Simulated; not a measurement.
**YbH3: convergence with smearing width**

Input of the first run (smearing width 0.3 eV); the others differ in this setting and in those tied to it:

Contents of input.yaml:

```yaml
crystal:
  lattice:
    - [0.0, 2.604971, 2.604971]
    - [2.604971, 0.0, 2.604971]
    - [2.604971, 2.604971, 0.0]
  atoms:
    - { symbol: Yb, position: [0.011384, 0.008234, -0.013026], spin: 1.0 }
    - { symbol: H, position: [0.512377, 0.479455, 0.493168] }
    - { symbol: H, position: [0.237321, 0.255442, 0.250173] }
    - { symbol: H, position: [0.754466, 0.737571, 0.752379] }
hamiltonian:
  xc: pbe
  pseudopotentials: { kind: paw }
magnetization:
  spin_polarized: true
kpoints:
  mp_grid: { grid: [6, 6, 6] }
scf:
  occupations: { method: gaussian, width: 0.3 }
output:
  forces: true
  stress: true
  eigenvalues: true
```

Potentials or basis: built-in PAW.

Command:

```bash
$ dft run input.yaml --threads 2 --pin off --max-ram 5632MiB --backend cpu --events-out ev --progress --plain --runs-dir out
```

The cell isn't the ideal one: atoms moved at random, drawn with an rms of 0.05 Å.

The cell comes from a database or a generator and needn't be the stable form of this composition.

Hardware: 2 threads of Arm Neoverse V2, with other jobs on the host.

**Question.** The values tried are 0.3 eV, 0.2 eV, 0.15 eV, 0.1 eV, 0.05 eV, 0.025 eV, 0.01 eV, 0.005 eV, loosest first. From which on does the pressure stay within 0.1 GPa of the tightest run that finished?

**Answer.** From 0.2 eV on.

| smearing width | energy less the tightest run, at zero smearing (meV/atom) | pressure (GPa) | largest force (eV/Å) | absolute moment (μB) | SCF cycles | CPU time (s) | peak memory (GiB) |
| --- | --- | --- | --- | --- | --- | --- | --- |
| 0.3 eV | 1.93 | -5.02 | 0.326 | 0.23 | 14 | 27 | 0.46 |
| 0.2 eV | 0.00 | -5.14 | 0.334 | 0.00 | 18 | 34 | 0.46 |
| 0.15 eV | -0.49 | -5.17 | 0.336 | 0.00 | 17 | 29 | 0.46 |
| 0.1 eV | -0.17 | -5.17 | 0.337 | 0.00 | 13 | 26 | 0.46 |
| 0.05 eV | -0.11 | -5.18 | 0.337 | 0.16 | 14 | 28 | 0.46 |
| 0.025 eV | -0.01 | -5.18 | 0.337 | 0.17 | 16 | 32 | 0.45 |
| 0.01 eV | 0.00 | -5.18 | 0.336 | 0.17 | 17 | 32 | 0.46 |
| 0.005 eV | 0.00 | -5.18 | 0.336 | 0.17 | 13 | 25 | 0.46 |

Against the tightest run, the energy stays within 1 meV/atom from 0.2 eV on; the largest force stays within 0.005 eV/Å from 0.2 eV on; the absolute moment stays within 0.02 μB from 0.05 eV on. Narrower smearing needs a denser k mesh, so at a fixed mesh the narrowest width isn't the most accurate. The tightest run that finished is the yardstick and may itself not be fully converged.

Caveat, for the tightest run too: spin-orbit coupling is left out, which moves the levels of the heavy elements; without U or exact exchange the f levels are misplaced, which can close gaps and shift moments and volumes. The state reached can hang on the start; a lower one may exist.
